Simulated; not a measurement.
# CuPt7: bonding charge in real space, part 3 of 3

For CuPt7 at its listed geometry, this session asks how the density differs from that of free atoms, which states sit where, where a hole goes and how compression changes the bonding charge.

DFT PBE, scalar-relativistic, plane waves, PAW. Earlier steps stand in the parts before.

### 6 The cell at 94 % of its volume

Fractional coordinates and the k mesh are kept.

Contents of input.yaml:

```yaml
crystal:
  lattice:
    - [0.0, 3.8150470797, 3.8150470797]
    - [3.8150470797, 0.0, 3.8150470797]
    - [3.8150470797, 3.8150470797, 0.0]
  atoms:
    - { symbol: Cu, position: [0.0, 0.0, 0.0] }
    - { symbol: Pt, position: [0.5, 0.5, 0.5] }
    - { symbol: Pt, position: [0.5, 0.0, 0.0] }
    - { symbol: Pt, position: [0.5, 0.0, 0.5] }
    - { symbol: Pt, position: [0.0, 0.5, 0.5] }
    - { symbol: Pt, position: [0.0, 0.5, 0.0] }
    - { symbol: Pt, position: [0.5, 0.5, 0.0] }
    - { symbol: Pt, position: [0.0, 0.0, 0.5] }
basis:
  ecutwfc: 420
  fft_grid_basis: typed
kpoints:
  mp_grid: { grid: [8, 8, 8] }
hamiltonian:
  xc: pbe
  pseudopotentials: { kind: paw }
scf:
  occupations: { method: gaussian, width: 0.05 }
output:
  forces: true
  stress: true
  eigenvalues: true
  bader: true
  write_density: true
  volumetric_format: npy
  elf: true
```

Started as:

```console
$ dft run input.yaml --threads 2 --pin off --max-ram 4096MiB --backend cpu --events-out ev --progress --plain --runs-dir out
```

What it wrote:

```text
Warning: RAYON_NUM_THREADS=2 ignored (pool sized by the plan → 2); use --threads N
Engine: dft, aarch64-unknown-linux-gnu
Pseudopotentials: kind: paw
Pseudopotential: Cu, paw, valence charge 19, recommended cutoff 420 eV (normal), Cu.paw
Pseudopotential: Pt, paw, valence charge 18, recommended cutoff 420 eV (normal), Pt.paw
Functional definition: PBE
  parameter kappa = 0.804
  parameter beta = 0.06672455060314922
  exchange = pbe_x(kappa = kappa, mu = beta*pi^2/3)
  correlation = pbe_c(beta = beta)
Crystal: 8 atoms, lattice volume = 111.053 Å³
Basis set: ecut = 420 eV, 2109 PW (Γ), exchange–correlation on 80×80×80 points (8 copies of the dense FFT grid, shifted against one another)
Bands: 87, of which v1, the nominal top of the filled ones, is band 73 counted from 1 (72 counted from 0)
Symmetry: 48 space group operations
Space group: Fm-3m (ITA 225), of the structure as read, at distance tolerance 4.8e-5 Å
k-points: 29 of 512
Non-local potential: Cu, projectors of the file, l = 0: 3, l = 1: 2, l = 2: 3, l = 3: 1
Non-local potential: Pt, projectors of the file, l = 0: 3, l = 1: 2, l = 2: 2, l = 3: 1
PAW form: soft (Blöchl's): semilocal exchange-correlation on the pseudo side does not see the compensation charge
PAW one-centre angular grid: Cu, 590 points (default); XC on 64 Gauss nodes
PAW one-centre angular grid: Pt, 590 points (default); XC on 64 Gauss nodes
Initial density: superposition of atomic densities (neutral atoms: chi_scale 0, normalization atom), corrected by the library's trained network
Initial wavefunctions: pseudopotential atomic-orbital guess
Functional: x = pbe(κ = 0.804, μ = 0.2195149727645171), c = pbe(β = 0.06672455060314922)
SCF iter   1: F=—  HF=-94286.025137 eV  |F-HF|=—  |Δ(HF+E_count)|=         —  Δρ=7.25e-3  dr2=4.27e-2  ethr=1.77e-3  ⟨swp⟩=6.0  Hψ=8709  notcnv=0  defer=57
preconditioner: auto → Kerker (q_TF=auto, 2.852 Å⁻¹)  [metal: Δε(μ)=0.020 eV  Ē_g=9.399 eV  σ=0.050 eV  W_gap=0.22  n_scr=50 (ndim 8)  ℏωp=31.7 eV  f_vac=0.000  D(μ)=13.17/eV (n_scr^D=168)]
SCF iter   2: F=—  HF=-94286.025803 eV  |F-HF|=—  |Δ(HF+E_count)|=   6.66e-4  Δρ=2.49e-3  dr2=5.74e-3  ethr=2.94e-5  ⟨swp⟩=2.0  Hψ=4495  notcnv=0  defer=131
SCF iter   3: F=—  HF=-94286.025610 eV  |F-HF|=—  |Δ(HF+E_count)|=   1.93e-4  Δρ=1.42e-3  dr2=2.54e-3  ethr=3.96e-6  ⟨swp⟩=2.0  Hψ=3675  notcnv=0  defer=131
SCF iter   4: F=—  HF=-94286.025430 eV  |F-HF|=—  |Δ(HF+E_count)|=   1.80e-4  Δρ=2.77e-4  dr2=1.12e-4  ethr=1.76e-6  ⟨swp⟩=2.0  Hψ=2918  notcnv=0  defer=131
SCF iter   5: F=—  HF=-94286.025497 eV  |F-HF|=—  |Δ(HF+E_count)|=   6.71e-5  Δρ=8.90e-5  dr2=1.24e-5  ethr=7.76e-8  ⟨swp⟩=2.0  Hψ=4353  notcnv=0  defer=131
SCF iter   6: F=—  HF=-94286.025493 eV  |F-HF|=—  |Δ(HF+E_count)|=   4.19e-6  Δρ=2.06e-5  dr2=1.05e-6  ethr=8.55e-9  ⟨swp⟩=2.0  Hψ=3389  notcnv=0  defer=131
SCF iter   7: F=—  HF=-94286.025492 eV  |F-HF|=—  |Δ(HF+E_count)|=   1.87e-7  Δρ=1.05e-5  dr2=2.00e-7  ethr=7.27e-10  ⟨swp⟩=2.0  Hψ=4341  notcnv=0  defer=131
SCF iter   8: F=-94286.025492 eV  HF=-94286.025492 eV  |F-HF|=2.40e-9  |Δ(HF+E_count)|=   2.50e-8  Δρ=1.84e-6  dr2=4.52e-9  ethr=6.90e-11  ⟨swp⟩=8.4  Hψ=9424  notcnv=0
SCF 1 converged in 8 iterations: F = -94286.025492 eV  dr2 = 4.52e-9
SCF converged after 8 iterations
Free energy (F): -94286.025492 eV
Harris-Foulkes:  -94286.025492 eV  (|F-HF|=2.40e-9)
Internal energy: -94286.008173 eV  (E = F + TS)
E sigma→0 (E₀):  -94286.016833 eV
Entropy (-TS):   -0.017320 eV (-2.165 meV/atom)
Fermi energy:    24.378301 eV
--- Per-component energies (eV) ---
  E_band       = -1014.121739
  E_kinetic    = 4786.945137
  E_local      = -13824.432880  (includes V_loc(G=0)·N_el)
  E_nonlocal   = 1793.034223
  E_hartree    = 5480.602241
  E_xc         = -1931.815474
  E_vxc        = -2248.802166  (∫ρ·V_xc dr)
  E_paw        = -67846.902609  (= ΣΔE_a)
  E_vpaw       = -2482.074019  (= ΣTr[D̂ρ^β])
  E_aug_tail   = 0.001488  (compensation charges beyond the density's cutoff)
  E_ewald      = -22743.440300
  E_smearing   = -0.017320  (= −TS)
  E_closure    = -0.000000  (closes the sum)
  Σ components = -94286.025492   (vs F -94286.025492, Δ=0.00e0)
--- Forces (eV/Å), atoms counted from 1 ---
  atom   1  Cu    -0.00000000     0.00000000    -0.00000000
  atom   2  Pt     0.00000000    -0.00000000    -0.00000000
  atom   3  Pt     0.00000000    -0.00000000     0.00000000
  atom   4  Pt     0.00000000    -0.00000000    -0.00000000
  atom   5  Pt     0.00000000    -0.00000000    -0.00000000
  atom   6  Pt     0.00000000    -0.00000000    -0.00000000
  atom   7  Pt     0.00000000    -0.00000000     0.00000000
  atom   8  Pt     0.00000000    -0.00000000    -0.00000000
  max |Σ_I F_I| component: 5.61e-28 eV/Å
--- Stress (GPa, compression-positive) ---
       27.940542      -0.000000       0.000000
       -0.000000      27.940542       0.000000
        0.000000       0.000000      27.940542
  P = ⅓ Tr σ = 27.9405 GPa (279.405 kbar)
--- Band table (eV; the first three rows and the last of 29) ---
  k-point 0: bands = ["-87.4969", "-74.5054", "-74.2913", "-74.2598", "-74.2598", "-74.2598", "-74.2433", "-74.2433", "-44.8904", "-44.8904", "-44.8904", "-28.9861", "-28.9861", "-28.9861", "-28.9215", "-28.6887", "-28.6887", "-28.6887", "-28.5190", "-28.5190", "-28.5190", "-28.4866", "-28.4866", "-28.4866", "-28.3711", "-28.3711", "-28.2947", "-28.2947", "-28.2947", "-28.2698", "-28.2698", "-28.2698", "13.6307", "16.3868", "16.4563", "16.4563", "16.4563", "16.8651", "17.0056", "17.0056", "17.6475", "17.6475", "17.6475", "20.0689", "20.0689", "20.0689", "20.1693", "20.1693", "20.1693", "20.8564", "20.8564", "21.0400", "21.0400", "21.0400", "22.6680", "22.6680", "23.6770", "23.6770", "23.6770", "23.7332", "23.7332", "23.7332", "23.7818", "23.8747", "23.8747", "24.4813", "24.4813", "24.6070", "24.6150", "24.6150", "24.6150", "24.7649", "24.7649", "24.7649", "25.1299", "25.1299", "25.1299", "26.1060", "26.1060", "26.1060", "30.5766", "30.5766", "30.5766", "30.8801", "33.8700", "33.8700", "33.9922"]
  k-point 1: bands = ["-87.4970", "-74.5053", "-74.2902", "-74.2611", "-74.2592", "-74.2592", "-74.2439", "-74.2439", "-44.8904", "-44.8904", "-44.8904", "-28.9769", "-28.9769", "-28.9683", "-28.9077", "-28.6920", "-28.6772", "-28.6772", "-28.5292", "-28.5193", "-28.5193", "-28.4914", "-28.4914", "-28.4829", "-28.3784", "-28.3784", "-28.3148", "-28.2977", "-28.2977", "-28.2763", "-28.2763", "-28.2736", "13.7970", "16.4592", "16.5398", "16.5851", "16.5851", "16.9689", "17.1054", "17.1054", "17.6852", "17.7541", "17.7541", "19.9680", "20.1139", "20.1139", "20.1522", "20.1522", "20.2965", "20.8724", "20.8724", "20.9001", "21.0877", "21.0877", "22.6388", "22.6388", "22.7588", "22.7685", "22.7685", "23.0317", "23.6747", "23.6747", "23.7068", "23.8446", "23.8446", "24.1927", "24.1927", "24.3740", "24.3740", "24.4239", "24.6252", "24.7588", "24.7588", "25.0293", "25.0907", "25.3638", "25.3638", "26.5828", "26.7472", "26.7472", "30.6377", "30.6377", "30.8503", "31.5671", "33.9333", "33.9333", "33.9699"]
  k-point 2: bands = ["-87.4970", "-74.5049", "-74.2870", "-74.2647", "-74.2574", "-74.2574", "-74.2457", "-74.2457", "-44.8904", "-44.8904", "-44.8903", "-28.9534", "-28.9534", "-28.9207", "-28.8681", "-28.7039", "-28.6443", "-28.6443", "-28.5551", "-28.5278", "-28.5278", "-28.4973", "-28.4973", "-28.4733", "-28.4017", "-28.4017", "-28.3692", "-28.3085", "-28.3085", "-28.2871", "-28.2871", "-28.2835", "14.2726", "16.4958", "16.8787", "16.9115", "16.9115", "17.2628", "17.4163", "17.4163", "17.8158", "18.0621", "18.0621", "19.7065", "19.9478", "19.9478", "20.3295", "20.3295", "20.4655", "20.6710", "21.0087", "21.0087", "21.2029", "21.2029", "21.6605", "21.6605", "21.6749", "21.8452", "22.5827", "22.5827", "22.6961", "22.7284", "22.7284", "23.4525", "23.4525", "23.7261", "23.7261", "23.8082", "23.9667", "23.9667", "24.6548", "24.6916", "24.6916", "24.9145", "25.8988", "26.3793", "26.3793", "27.2168", "27.3717", "27.3717", "30.8580", "30.8580", "31.0789", "33.4849", "33.6917", "33.8319", "33.8319"]
  k-point 28: bands = ["-87.4970", "-74.5040", "-74.2717", "-74.2717", "-74.2599", "-74.2593", "-74.2481", "-74.2481", "-44.8903", "-44.8903", "-44.8903", "-28.8558", "-28.8168", "-28.8168", "-28.7089", "-28.7089", "-28.6889", "-28.6672", "-28.6096", "-28.5511", "-28.5130", "-28.5130", "-28.4906", "-28.4531", "-28.4531", "-28.4510", "-28.4440", "-28.3681", "-28.3489", "-28.3460", "-28.3460", "-28.2886", "16.9811", "16.9887", "16.9887", "17.5208", "18.4937", "18.4937", "18.6961", "18.7872", "18.8087", "18.8326", "18.8326", "18.8857", "18.9747", "19.3180", "19.3346", "19.3346", "19.4401", "19.7881", "19.7881", "20.1550", "20.3170", "20.7581", "20.7581", "20.8851", "21.9881", "22.0993", "22.0993", "22.1257", "22.2301", "22.3082", "22.3082", "22.3770", "22.3770", "22.4093", "22.4401", "22.4847", "23.5816", "23.5816", "23.8494", "24.0417", "24.2048", "24.3603", "24.3603", "24.4043", "28.5516", "28.5516", "28.7861", "28.8727", "33.3793", "33.8916", "34.2194", "34.2883", "34.2883", "34.7776", "34.7776"]
--- Bader charges: 8 sites ---
  site symbol  charge [e]  shift [e]
     0     Cu      0.4441     0.0057
     1     Pt     -0.0006     0.0000
     2     Pt     -0.0739     0.0009
     3     Pt     -0.0739     0.0009
     4     Pt     -0.0739     0.0009
     5     Pt     -0.0739     0.0009
     6     Pt     -0.0739     0.0009
     7     Pt     -0.0739     0.0009
  estimated error of the sums over rays = 2.4e-4 e
```

Wall time 56 s (2 threads of Arm Neoverse N1, shared host); peak memory 0.56 GiB.

Deformation density at this volume.

Deformation density in a lattice plane of the grid's cell (edges 5.40 and 5.40 Å, at 0.000 of the third edge), which holds Cu and Pt.

Values in 10⁻³ e/Å³, 12 rows by 12 columns:
```
-147.71 -132.57  -33.75   28.22   28.98  -89.44 -121.28 -113.94  -96.10   26.75   28.63  -35.29
  -7.19  -33.75   -7.19   28.63   44.16   29.66  -69.40 -106.69  -69.40   29.66   44.16   28.63
  38.68   28.22   28.63   39.27   28.98   29.44   54.44   28.95   29.69   55.99   29.66   26.75
  10.24   28.98   44.16   28.98   10.24  -96.10  -69.40   29.69   50.57   29.69  -69.40  -96.10
 106.66  -89.44   29.66   29.44  -96.10   66.59 -121.28  -94.67   29.69   28.95 -106.69 -113.94
 -35.68 -121.28  -69.40   54.44  -69.40 -121.28  -35.68 -121.28  -69.40   54.44  -69.40 -121.28
 106.66 -113.94 -106.69   28.95   29.69  -94.67 -121.28   66.59  -96.10   29.44   29.66  -89.44
  10.24  -96.10  -69.40   29.69   50.57   29.69  -69.40  -96.10   10.24   28.98   44.16   28.98
  38.68   26.75   29.66   55.99   29.69   28.95   54.44   29.44   28.98   39.27   28.63   28.22
  -7.19   28.63   44.16   29.66  -69.40 -106.69  -69.40   29.66   44.16   28.63   -7.19  -33.75
-147.71  -35.29   28.63   26.75  -96.10 -113.94 -121.28  -89.44   28.98   28.22  -33.75 -132.57
-597.66 -147.71   -7.19   38.68   10.24  106.66  -35.68  106.66   10.24   38.68   -7.19 -147.71
```
Columns run along the first of these edges and rows up along the second, over one cell in 12 and 12 even steps from the bottom left corner. Atoms in the plane (fractional): Cu at (0.00, 0.00), Pt at (0.50, 1.00), Pt at (0.50, 0.50), Pt at (0.00, 0.50).

> Describe the bonding charge.

- Cu–Pt (2.70 Å): Δρ is +0.04 e/Å³ at the midpoint.
- Pt–Pt (2.70 Å): Δρ is +0.06 e/Å³ at the midpoint.
- Outside the cores the largest gain is 0.06 e/Å³, 1.4 Å from a Pt nucleus, and the largest loss 0.1 e/Å³, at the edge of the Pt core regions.
- In all about 0.30 e an atom is rearranged against the free atoms.
- Bader charges: Cu +0.44 and Pt −0.07 to 0.00 e.

### 7 Outcome

The summary covers parts 1 to 3.

| quantity | value |
| --- | --- |
| gap on the mesh | none (metal) |
| pressure | 7.7 GPa |
| Bader charges | Cu +0.45, Pt -0.07 to -0.00 e |
| the states at the Fermi level | Pt 5d (95 %) |
| at 94 % volume | 27.9 GPa, gap none (metal), Bader Cu +0.44, Pt -0.07 to -0.00 e |

In words: In space (atomic cells sized by Bader volumes, not orbital character) the change of density that the hole brings, screening included, divides as Pt about 90 % and Cu about 10 %; this need not match the band edge's orbital character. Cu–Pt goes from 2.75 to 2.70 Å with the volume, and the deformation density at its midpoint stays at +0.04 e/Å³. The runs treat Pt without spin-orbit coupling.
